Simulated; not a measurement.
# ThRhSi3 (ThSi3Rh-type): Hubbard U from linear response, part 3 of 4

Aim: compute U for the open shells of ThRhSi3 (ThSi3Rh-type) from the response of their occupations, under several protocols, and apply it.

DFT with U by linear response, scalar-relativistic, plane waves, PAW. Earlier steps stand in the parts before.

### Step 4. PBEsol, self-consistent, started from U = 0, 2×2×2 q-mesh, all-electron orthogonalised atomic projectors

Contents of input.yaml:

```yaml
crystal:
  lattice:
    - [-2.1394409334, 2.1394409334, 4.8357838428]
    - [2.1394409334, -2.1394409334, 4.8357838428]
    - [2.1394409334, 2.1394409334, -4.8357838428]
  atoms:
    - { symbol: Rh, position: [0.6553715874, 0.6553715874, 0.0] }
    - { symbol: Si, position: [0.4096997738, 0.4096997738, 0.0] }
    - { symbol: Si, position: [0.2642347497, 0.7642347497, 0.5] }
    - { symbol: Si, position: [0.7642347497, 0.2642347497, 0.5] }
    - { symbol: Th, position: [1.000459149, 1.000459149, 0.0] }
basis:
  ecutwfc: 420
  ecutrho_ratio: 4
kpoints:
  mp_grid: { grid: [8, 8, 8] }
hamiltonian:
  xc: pbesol
  hubbard:
    sites: [{ species: Th, l: f, u_eff: self-consistent }]
    lr: { qmesh: [2, 2, 2], max_cycles: 8 }
scf:
  occupations: { method: gaussian, width: 0.05 }
output:
  forces: true
  stress: true
  eigenvalues: true
  populations: true
  hubbard: { sites: [{ species: Th, l: f }] }
  dos: { projected: true, de: 0.02 }
  write_density: true
  write_potential: true
  elf: true
  volumetric_format: npy
```

The run is started by

```sh
> dft run input.yaml --threads 8 --pin off --max-ram 12288MiB --backend cpu --events-out ev --progress --plain --runs-dir out
```

Log:

```text
Warning: output.stress: scf.convergence.dr2_threshold = 1e-7 eV (the SCF's general default) is looser than the 5e-10 eV advised for a printed stress (1e-10 eV for each atom of the cell: 5). What an SCF threshold leaves in a stress goes as its square root, and in the free energy as the threshold itself, and one threshold admits the most on a small cell: of the crystals measured, under no hybrid functional and no lock of the moments, on runs that ended without the residual-converged pass, on stresses that held no estimate of that error, the worst erred by over 100 MPa in a component at 1e-7 eV an atom and by under 5 at 1e-10. Set scf.convergence.dr2_threshold to 5e-10 eV or tighter. The threshold is an SCF's pass mark: one that does not reach it within its budget of iterations ends unconverged, or closes short of it on a stop that the run arms, and scf.convergence.dr2_threshold's page says what that costs each kind of run
Warning: RAYON_NUM_THREADS=8 ignored (pool sized by the plan → 8); use --threads N
Rh: projections on atomic orbitals take those of the free atom [Ar 3d10] 4s2 4p6 4d8 5s1, of charge +0.00 (hamiltonian.pseudopotentials.projection_atoms); the dataset's partial waves leave at most 8.9e-6 of an orbital's norm unspanned inside its sphere
Si: projections on atomic orbitals take those of the free atom [Ne] 3s2 3p2, of charge +0.00 (hamiltonian.pseudopotentials.projection_atoms); the dataset's partial waves leave at most 6.1e-8 of an orbital's norm unspanned inside its sphere
Th: projections on atomic orbitals take those of the free atom [Xe 4f14 5d10] 5f0 6s2 6p6 6d2 7s2, of charge +0.00 (hamiltonian.pseudopotentials.projection_atoms); the dataset's partial waves leave at most 9.8e-5 of an orbital's norm unspanned inside its sphere
Engine: dft, aarch64-unknown-linux-gnu
Pseudopotentials: kind: paw
Pseudopotential: Rh, paw, valence charge 17, recommended cutoff 420 eV (normal), Rh.paw
Pseudopotential: Si, paw, valence charge 4, recommended cutoff 420 eV (normal), Si.paw
Pseudopotential: Th, paw, valence charge 12, recommended cutoff 420 eV (normal), Th.paw
Functional definition: PBEsol
  exchange = pbesol_x
  correlation = pbesol_c
davidson cushion auto → on  (block headroom 5 < Hubbard manifold empty extent 7; pin scf.eigensolver.cushion to override)
LR-U cycle 1: input U_eff = [0.000] eV
Crystal: 5 atoms, lattice volume = 88.538 Å³
Basis set: ecut = 420 eV, 1737 PW (Γ), exchange–correlation on 80×80×80 points (8 copies of the dense FFT grid, shifted against one another)
Bands: 26, of which v1, the nominal top of the filled ones, is band 21 counted from 1 (20 counted from 0)
Symmetry: 8 space group operations
Space group: I4mm (ITA 107), of the structure as read, at distance tolerance 4.5e-5 Å
k-points: 59 of 512 (time reversal used)
Non-local potential: Rh, projectors of the file, l = 0: 3, l = 1: 2, l = 2: 2, l = 3: 1
Non-local potential: Si, projectors of the file, l = 0: 2, l = 1: 2, l = 2: 2
Non-local potential: Th, projectors of the file, l = 0: 3, l = 1: 2, l = 2: 2, l = 3: 3
PAW form: soft (Blöchl's): semilocal exchange-correlation on the pseudo side does not see the compensation charge
PAW frozen core: Rh, regenerated for the run's functional, and the local potential with it (the file was generated under x = pbe(κ = 0.804, μ = 0.2195149727645171), c = pbe(β = 0.06672455060314922))
PAW frozen core: Si, regenerated for the run's functional, and the local potential with it (the file was generated under x = pbe(κ = 0.804, μ = 0.2195149727645171), c = pbe(β = 0.06672455060314922))
PAW frozen core: Th, regenerated for the run's functional, and the local potential with it (the file was generated under x = pbe(κ = 0.804, μ = 0.2195149727645171), c = pbe(β = 0.06672455060314922))
PAW one-centre angular grid: Rh, 590 points (default); XC on 64 Gauss nodes
PAW one-centre angular grid: Si, 110 points (default); XC on 64 Gauss nodes
PAW one-centre angular grid: Th, 590 points (default); XC on 64 Gauss nodes
Initial density: superposition of atomic densities (chi_scale 0.1, normalization cell, long waves kept (reshape's long-wave potential 0.00 eV rms))
Initial wavefunctions: pseudopotential atomic-orbital guess
Functional: x = pbesol(κ = 0.804, μ = 0.12345679012345678), c = pbesol(β = 0.046)
SCF iter   1: F=—  HF=-21269.813529 eV  |F-HF|=—  |Δ(HF+E_count)|=         —  Δρ=1.90e-1  dr2=5.93e1  ethr=1.00e-1  ⟨swp⟩=3.5  Hψ=5191  notcnv=0
preconditioner: auto → Kerker (q_TF=auto, 2.400 Å⁻¹)  [metal: Δε(μ)=0.014 eV  Ē_g=7.932 eV  σ=0.050 eV  W_gap=0.16  n_scr=14 (ndim 8)  ℏωp=22.0 eV  f_vac=0.000  D(μ)=4.85/eV (n_scr^D=36)]
SCF iter   2: F=—  HF=-21265.556047 eV  |F-HF|=—  |Δ(HF+E_count)|=    4.26e0  Δρ=9.97e-2  dr2=1.28e1  ethr=1.00e-1  ⟨swp⟩=4.0  Hψ=4336  notcnv=0
SCF iter   3: F=—  HF=-21263.838009 eV  |F-HF|=—  |Δ(HF+E_count)|=    1.72e0  Δρ=3.10e-2  dr2=1.41e0  ethr=3.13e-2  ⟨swp⟩=2.5  Hψ=3469  notcnv=0
SCF iter   4: F=—  HF=-21263.820063 eV  |F-HF|=—  |Δ(HF+E_count)|=   1.79e-2  Δρ=1.62e-2  dr2=4.04e-1  ethr=3.45e-3  ⟨swp⟩=4.4  Hψ=4582  notcnv=0
SCF iter   5: F=—  HF=-21263.779666 eV  |F-HF|=—  |Δ(HF+E_count)|=   4.04e-2  Δρ=7.55e-3  dr2=1.13e-1  ethr=9.86e-4  ⟨swp⟩=2.1  Hψ=3432  notcnv=0
SCF iter   6: F=—  HF=-21263.771449 eV  |F-HF|=—  |Δ(HF+E_count)|=   8.22e-3  Δρ=3.67e-3  dr2=2.88e-2  ethr=2.75e-4  ⟨swp⟩=2.5  Hψ=3470  notcnv=0  defer=2
SCF iter   7: F=—  HF=-21263.769750 eV  |F-HF|=—  |Δ(HF+E_count)|=   1.70e-3  Δρ=1.36e-3  dr2=4.30e-3  ethr=7.03e-5  ⟨swp⟩=3.8  Hψ=3888  notcnv=0
SCF iter   8: F=—  HF=-21263.769626 eV  |F-HF|=—  |Δ(HF+E_count)|=   1.24e-4  Δρ=9.25e-4  dr2=1.85e-3  ethr=1.05e-5  ⟨swp⟩=3.5  Hψ=3427  notcnv=0  defer=1
iter 9 solved again at ethr=9.95e-8 eV; its pass at ethr=4.52e-6 eV (dr2=4.08e-5 eV) is discarded
SCF iter   9: F=—  HF=-21263.769460 eV  |F-HF|=—  |Δ(HF+E_count)|=   1.67e-4  Δρ=1.33e-4  dr2=2.18e-5  ethr=9.95e-8  ⟨swp⟩=4.6  Hψ=8169  notcnv=0
eigensolver tolerance schedule: the retry pair's looser diagonalisation over-reported the residual by 0.87 of it (diagonalisation noise at 0.91 of the residual, at the tolerance the schedule requests for it); recorded, not acted on — ethr = c·dr2/N_el stays at c = 1.0e-1
[... 6 lines left out ...]
SCF 1 converged in 15 iterations: F = -21263.769457 eV  dr2 = 9.40e-12
NSCF: frozen V_eff on 59 k-points
NSCF: frozen V_eff on 300 k-points
DFPT response loops at q = (0, -0.5, 0) (fractional): preconditioner auto → Kerker (q_TF=auto, 2.400 Å⁻¹) (partly filled bands, converged f_vac=0.000); β = 1.00, the filter's whole step (`scf.mixing.beta` (0.50) is not read by the response loops under this deck's `scf.mixing.preconditioner`; to damp them name `kerker` or `kerker_dos`, under which they read `scf.mixing.beta`, and type it under 1.00, their step now; both keys bind the ground state too); Broyden in place of MSR1
NSCF: frozen V_eff on 190 k-points
DFPT response loops at q = (0, 0, -0.5) (fractional): mixed as the last ones told, above
NSCF: frozen V_eff on 59 k-points
DFPT response loops at q = (0, 0, 0) (fractional): mixed as the last ones told, above
NSCF: frozen V_eff on 118 k-points
DFPT response loops at q = (-0.5, -0.5, -0.5) (fractional): mixed as the last ones told, above
LR-U cycle 1: largest |computed − input| of the U and V asked for = 2.2708 eV
LR-U cycle 2: input U_eff = [2.271] eV
Initial density: handed on by an earlier stage of this run
Initial wavefunctions: pseudopotential atomic-orbital guess (no wavefunctions were taken with the density)
[... 2 lines left out ...]
preconditioner: auto → Kerker (q_TF=auto, 2.400 Å⁻¹)  [metal: Δε(μ)=0.009 eV  Ē_g=8.928 eV  σ=0.050 eV  W_gap=0.10  n_scr=14 (ndim 8)  ℏωp=22.0 eV  f_vac=0.000  D(μ)=2.59/eV (n_scr^D=14)]
[... 4 lines left out ...]
eigensolver tolerance schedule calibrated: the retry pair's looser diagonalisation under-reported the residual by θ = 0.25 (0.15/decade); ethr = c·dr2/N_el runs at the constant in force after the calibration composes with the one it found (an armed cap, an earlier calibration), c = 4.7e-2
[... 7 lines left out ...]
SCF 2 converged in 11 iterations: F = -21263.133842 eV  dr2 = 6.57e-13
NSCF: frozen V_eff on 59 k-points
NSCF: frozen V_eff on 300 k-points
DFPT response loops at q = (0, -0.5, 0) (fractional): mixed as the last ones told, above
NSCF: frozen V_eff on 190 k-points
DFPT response loops at q = (0, 0, -0.5) (fractional): mixed as the last ones told, above
NSCF: frozen V_eff on 59 k-points
DFPT response loops at q = (0, 0, 0) (fractional): mixed as the last ones told, above
NSCF: frozen V_eff on 118 k-points
DFPT response loops at q = (-0.5, -0.5, -0.5) (fractional): mixed as the last ones told, above
LR-U cycle 2: largest |computed − input| of the U and V asked for = 0.2915 eV
LR-U cycle 3: input U_eff = [1.979] eV
[... 2 lines left out ...]
preconditioner: auto → Kerker (q_TF=auto, 2.400 Å⁻¹)  [metal: Δε(μ)=0.012 eV  Ē_g=8.759 eV  σ=0.050 eV  W_gap=0.13  n_scr=14 (ndim 8)  ℏωp=22.0 eV  f_vac=0.000  D(μ)=2.84/eV (n_scr^D=14)]
[... 4 lines left out ...]
eigensolver tolerance schedule calibrated: the retry pair's looser diagonalisation under-reported the residual by θ = 0.25 (0.17/decade); ethr = c·dr2/N_el runs at the constant in force after the calibration composes with the one it found (an armed cap, an earlier calibration), c = 3.6e-2
[... 5 lines left out ...]
SCF 3 converged in 9 iterations: F = -21263.205051 eV  dr2 = 3.84e-12
NSCF: frozen V_eff on 59 k-points
NSCF: frozen V_eff on 300 k-points
DFPT response loops at q = (0, -0.5, 0) (fractional): mixed as the last ones told, above
NSCF: frozen V_eff on 190 k-points
DFPT response loops at q = (0, 0, -0.5) (fractional): mixed as the last ones told, above
NSCF: frozen V_eff on 59 k-points
DFPT response loops at q = (0, 0, 0) (fractional): mixed as the last ones told, above
NSCF: frozen V_eff on 118 k-points
DFPT response loops at q = (-0.5, -0.5, -0.5) (fractional): mixed as the last ones told, above
LR-U cycle 3: largest |computed − input| of the U and V asked for = 0.0396 eV
LR-U cycle 4: input U_eff = [2.019] eV
[... 2 lines left out ...]
preconditioner: auto → Kerker (q_TF=auto, 2.400 Å⁻¹)  [metal: Δε(μ)=0.011 eV  Ē_g=8.782 eV  σ=0.050 eV  W_gap=0.12  n_scr=14 (ndim 8)  ℏωp=22.0 eV  f_vac=0.000  D(μ)=2.83/eV (n_scr^D=14)]
[... 4 lines left out ...]
eigensolver tolerance schedule calibrated: the retry pair's looser diagonalisation under-reported the residual by θ = 0.19 (0.12/decade); ethr = c·dr2/N_el runs at the constant in force after the calibration composes with the one it found (an armed cap, an earlier calibration), c = 7.0e-2
[... 4 lines left out ...]
SCF 4 converged in 8 iterations: F = -21263.195211 eV  dr2 = 1.41e-12
NSCF: frozen V_eff on 59 k-points
NSCF: frozen V_eff on 300 k-points
DFPT response loops at q = (0, -0.5, 0) (fractional): mixed as the last ones told, above
NSCF: frozen V_eff on 190 k-points
DFPT response loops at q = (0, 0, -0.5) (fractional): mixed as the last ones told, above
NSCF: frozen V_eff on 59 k-points
DFPT response loops at q = (0, 0, 0) (fractional): mixed as the last ones told, above
NSCF: frozen V_eff on 118 k-points
DFPT response loops at q = (-0.5, -0.5, -0.5) (fractional): mixed as the last ones told, above
LR-U cycle 4: largest |computed − input| of the U and V asked for = 0.0054 eV
LR-U result after 4 cycle(s), on the 2×2×2 q mesh at shift [0, 0, 0]:
  orbit [4]: n₀ = 0.5166, χ₀ = -0.2382 eV⁻¹, χ = -0.1609 eV⁻¹, U = 2.014 eV (written back: yes)
  q = [0.0000, 0.0000, 0.0000], weight 0.1250: sites [4] shifted on 59 pairs of k-points with 26 bands, 5 passes, the loops' stops and last bands leave some 6.9e-5 eV⁻¹ in χ
  q = [0.0000, 0.0000, -0.5000], weight 0.2500: sites [4] shifted on 95 pairs of k-points with 26 bands, 6 passes, the loops' stops and last bands leave some 6.6e-5 eV⁻¹ in χ
  q = [0.0000, -0.5000, 0.0000], weight 0.5000: sites [4] shifted on 150 pairs of k-points with 26 bands, 5 passes, the loops' stops and last bands leave some 7.3e-5 eV⁻¹ in χ
  q = [-0.5000, -0.5000, -0.5000], weight 0.1250: sites [4] shifted on 59 pairs of k-points with 26 bands, 5 passes, the loops' stops and last bands leave some 1.2e-4 eV⁻¹ in χ
SCF iter   1: F=—  HF=-21268.941406 eV  |F-HF|=—  |Δ(HF+E_count)|=         —  Δρ=1.79e-1  dr2=5.04e1  ethr=3.10e-3  ⟨swp⟩=5.4  Hψ=6647  notcnv=0
preconditioner: auto → Kerker (q_TF=auto, 2.400 Å⁻¹)  [metal: Δε(μ)=0.013 eV  Ē_g=8.509 eV  σ=0.050 eV  W_gap=0.14  n_scr=14 (ndim 8)  ℏωp=22.0 eV  f_vac=0.000  D(μ)=3.61/eV (n_scr^D=32)]
SCF iter   2: F=—  HF=-21264.637117 eV  |F-HF|=—  |Δ(HF+E_count)|=    4.30e0  Δρ=9.13e-2  dr2=1.04e1  ethr=3.10e-3  ⟨swp⟩=4.7  Hψ=4820  notcnv=0  defer=57
SCF iter   3: F=—  HF=-21263.286810 eV  |F-HF|=—  |Δ(HF+E_count)|=    1.35e0  Δρ=2.37e-2  dr2=6.83e-1  ethr=3.10e-3  ⟨swp⟩=3.1  Hψ=3632  notcnv=0  defer=73
SCF iter   4: F=—  HF=-21263.222289 eV  |F-HF|=—  |Δ(HF+E_count)|=   6.45e-2  Δρ=1.03e-2  dr2=1.75e-1  ethr=1.67e-3  ⟨swp⟩=3.5  Hψ=3060  notcnv=0  defer=72
SCF iter   5: F=—  HF=-21263.201727 eV  |F-HF|=—  |Δ(HF+E_count)|=   2.06e-2  Δρ=4.64e-3  dr2=4.20e-2  ethr=4.26e-4  ⟨swp⟩=2.1  Hψ=1861  notcnv=0  defer=70
SCF iter   6: F=—  HF=-21263.197024 eV  |F-HF|=—  |Δ(HF+E_count)|=   4.70e-3  Δρ=1.41e-3  dr2=4.48e-3  ethr=1.02e-4  ⟨swp⟩=1.8  Hψ=1731  notcnv=0  defer=70
SCF iter   7: F=—  HF=-21263.196556 eV  |F-HF|=—  |Δ(HF+E_count)|=   4.68e-4  Δρ=2.68e-4  dr2=1.85e-4  ethr=1.09e-5  ⟨swp⟩=2.2  Hψ=1884  notcnv=0  defer=69
SCF iter   8: F=—  HF=-21263.196534 eV  |F-HF|=—  |Δ(HF+E_count)|=   2.24e-5  Δρ=1.18e-4  dr2=3.10e-5  ethr=4.51e-7  ⟨swp⟩=1.8  Hψ=1772  notcnv=0  defer=69
SCF iter   9: F=—  HF=-21263.196540 eV  |F-HF|=—  |Δ(HF+E_count)|=   5.46e-6  Δρ=2.88e-5  dr2=2.10e-6  ethr=7.56e-8  ⟨swp⟩=2.2  Hψ=1893  notcnv=0  defer=70
SCF iter  10: F=-21263.196539 eV  HF=-21263.196539 eV  |F-HF|=1.16e-8  |Δ(HF+E_count)|=   2.86e-7  Δρ=3.44e-6  dr2=1.44e-8  ethr=2.44e-10  ⟨swp⟩=15.9  Hψ=13457  notcnv=0
SCF 5 converged in 10 iterations: F = -21263.196539 eV  dr2 = 1.44e-8
SCF converged after 10 iterations
Free energy (F): -21263.196539 eV
Harris-Foulkes:  -21263.196539 eV  (|F-HF|=1.16e-8)
Internal energy: -21263.192996 eV  (E = F + TS)
E sigma→0 (E₀):  -21263.194768 eV
Entropy (-TS):   -0.003543 eV (-0.709 meV/atom)
Fermi energy:    14.492756 eV
--- Per-component energies (eV) ---
  E_band       = -146.297951
  E_kinetic    = 926.596017
  E_local      = -3052.595975  (includes V_loc(G=0)·N_el)
  E_nonlocal   = 588.388480
  E_hartree    = 1159.697166
  E_xc         = -776.377563
  E_vxc        = -603.743308  (∫ρ·V_xc dr)
  E_hubbard    = 0.499661  (on-site DFT+U / exact-exchange correction)
  E_vhub       = 0.478813  (the Hubbard potential's part of the band-sum identity)
  E_paw        = -16892.612328  (= ΣΔE_a)
  E_vpaw       = -324.823896  (= ΣTr[D̂ρ^β])
  E_aug_tail   = 0.000881  (compensation charges beyond the density's cutoff)
  E_ewald      = -3217.297545
  E_core_change = 0.508210  (= ΣΔE_core)
  E_smearing   = -0.003543  (= −TS)
  E_closure    = 0.000000  (closes the sum)
  Σ components = -21263.196539   (vs F -21263.196539, Δ=0.00e0)
--- Forces (eV/Å), atoms counted from 1 ---
  atom   1  Rh     0.00000000    -0.00000000     0.04705657
  atom   2  Si    -0.00000000    -0.00000000     0.08878291
  atom   3  Si    -0.00000000     0.00000000    -0.09188213
  atom   4  Si     0.00000000    -0.00000000    -0.09188213
  atom   5  Th     0.00000000     0.00000000     0.04796243
  max |Σ_I F_I| component: 3.76e-5 eV/Å
--- Stress (GPa, compression-positive) ---
       -3.185589      -0.000000      -0.000000
       -0.000000      -3.185589      -0.000000
       -0.000000      -0.000000      -3.272869
  P = ⅓ Tr σ = -3.2147 GPa (-32.147 kbar)
--- Band table (eV; the first three rows and the last of 59) ---
  k-point 0: bands = ["-64.3597", "-32.3375", "-32.3156", "-32.3156", "-25.6851", "-3.7160", "-3.4662", "-3.4662", "2.4041", "7.7424", "7.8286", "9.0717", "9.0717", "10.4830", "10.4922", "11.1465", "11.5849", "12.3640", "12.3640", "14.1890", "14.1890", "15.1618", "15.4134", "16.1594", "16.6840", "16.6840"]
  k-point 1: bands = ["-64.3597", "-32.3373", "-32.3160", "-32.3160", "-25.6826", "-3.7053", "-3.5323", "-3.5111", "2.7162", "7.2214", "7.6947", "8.8238", "9.3658", "10.8196", "11.0865", "11.1450", "11.3987", "12.4717", "12.5254", "12.9584", "13.8864", "15.3490", "15.8566", "16.4237", "16.5409", "16.5821"]
  k-point 2: bands = ["-64.3597", "-32.3371", "-32.3167", "-32.3167", "-25.6766", "-3.6975", "-3.6442", "-3.6166", "3.5114", "6.4001", "7.3390", "8.9760", "9.8817", "10.2433", "10.6384", "11.2716", "11.8120", "12.0330", "12.4921", "12.9866", "14.4358", "15.6605", "16.3525", "16.3588", "16.4857", "16.5060"]
  k-point 58: bands = ["-64.3601", "-32.3375", "-32.3156", "-32.3156", "-25.6840", "-3.8670", "-3.4732", "-3.4732", "3.4893", "6.2392", "7.4033", "9.5869", "9.5869", "9.6376", "11.2378", "11.6215", "11.6215", "11.7501", "13.5655", "14.5499", "14.5499", "15.3818", "15.5447", "15.8607", "16.4225", "16.6585"]
Occupation matrices written to <dir>
--- Löwdin populations: 5 sites ---
  site symbol       q [e]
     0     Rh     16.8428
     1     Si      4.0271
     2     Si      3.9516
     3     Si      3.9516
     4     Th     11.8900
  spilling = 0.008216 (of n_electrons = 41.000000)
--- Occupation matrices: 1 shell (run DFT+U table (all-electron-ortho-atomic); ε = 2.57e-4) ---
  Th4 f_5F: site group C4v (4mm)
  Th4 f_5F -      Tr n = 0.2585  λ = 0.020 0.020 0.041 0.043 0.043 0.044 0.047  [2× xz2 0.43 E(1.00) | z(x2-y2) 1.00 B1(1.00) | 2× x(x2-3y2) 0.43 E(1.00) | z3 1.00 A1(1.00) | xyz 1.00 B2(1.00)]
  Tr n, λ and their labels are of the run-group-symmetrised matrices; stabiliser: 16 of 16 elements of G0×{1,Θ} (closed), max defect 1.6e-16 at τ = 5.4e-5
```

Wall time 2 min (8 threads of Arm Neoverse V2, shared host); peak memory 1.2 GiB.

This gives: volume 17.708 Å³/atom, pressure -3.21 GPa, no gap.

U = χ0⁻¹ − χ⁻¹ is taken from the full response matrices; their on-site elements and the result:

| shell on atoms | occupation in the state that responds | χ0 (1/eV) | χ (1/eV) | U (eV) |
| --- | --- | --- | --- | --- |
| Th 5 | 0.52 | -0.238 | -0.161 | 2.01 |

It took 4 cycles of U.

The density of states, summed over windows 1 eV wide (Fermi level at zero):

| from | to | total | Rh 4d | Si 3p | Th 6d | Si 3s | Th 5f |
| --- | --- | --- | --- | --- | --- | --- | --- |
| -7 | -6 | 0.88 | 0.14 | 0.18 | 0.08 | 0.40 | 0.02 |
| -6 | -5 | 2.19 | 0.67 | 1.07 | 0.16 | 0.08 | 0.02 |
| -5 | -4 | 3.83 | 1.87 | 1.35 | 0.31 | 0.09 | 0.03 |
| -4 | -3 | 4.70 | 2.74 | 1.12 | 0.45 | 0.14 | 0.05 |
| -3 | -2 | 3.80 | 1.56 | 1.31 | 0.54 | 0.13 | 0.08 |
| -2 | -1 | 2.58 | 0.67 | 0.94 | 0.55 | 0.16 | 0.11 |
| -1 | 0 | 1.76 | 0.34 | 0.65 | 0.36 | 0.13 | 0.16 |
| 0 | 1 | 1.98 | 0.21 | 0.54 | 0.54 | 0.14 | 0.34 |

Below -7 eV the file holds 3.5 more states, down to its end at -10 eV.

The projection uses the shells of the potentials' files: it has no valence p orbitals on Rh, so such weight is missing from the shares.

(Continued in part 4 of 4.)
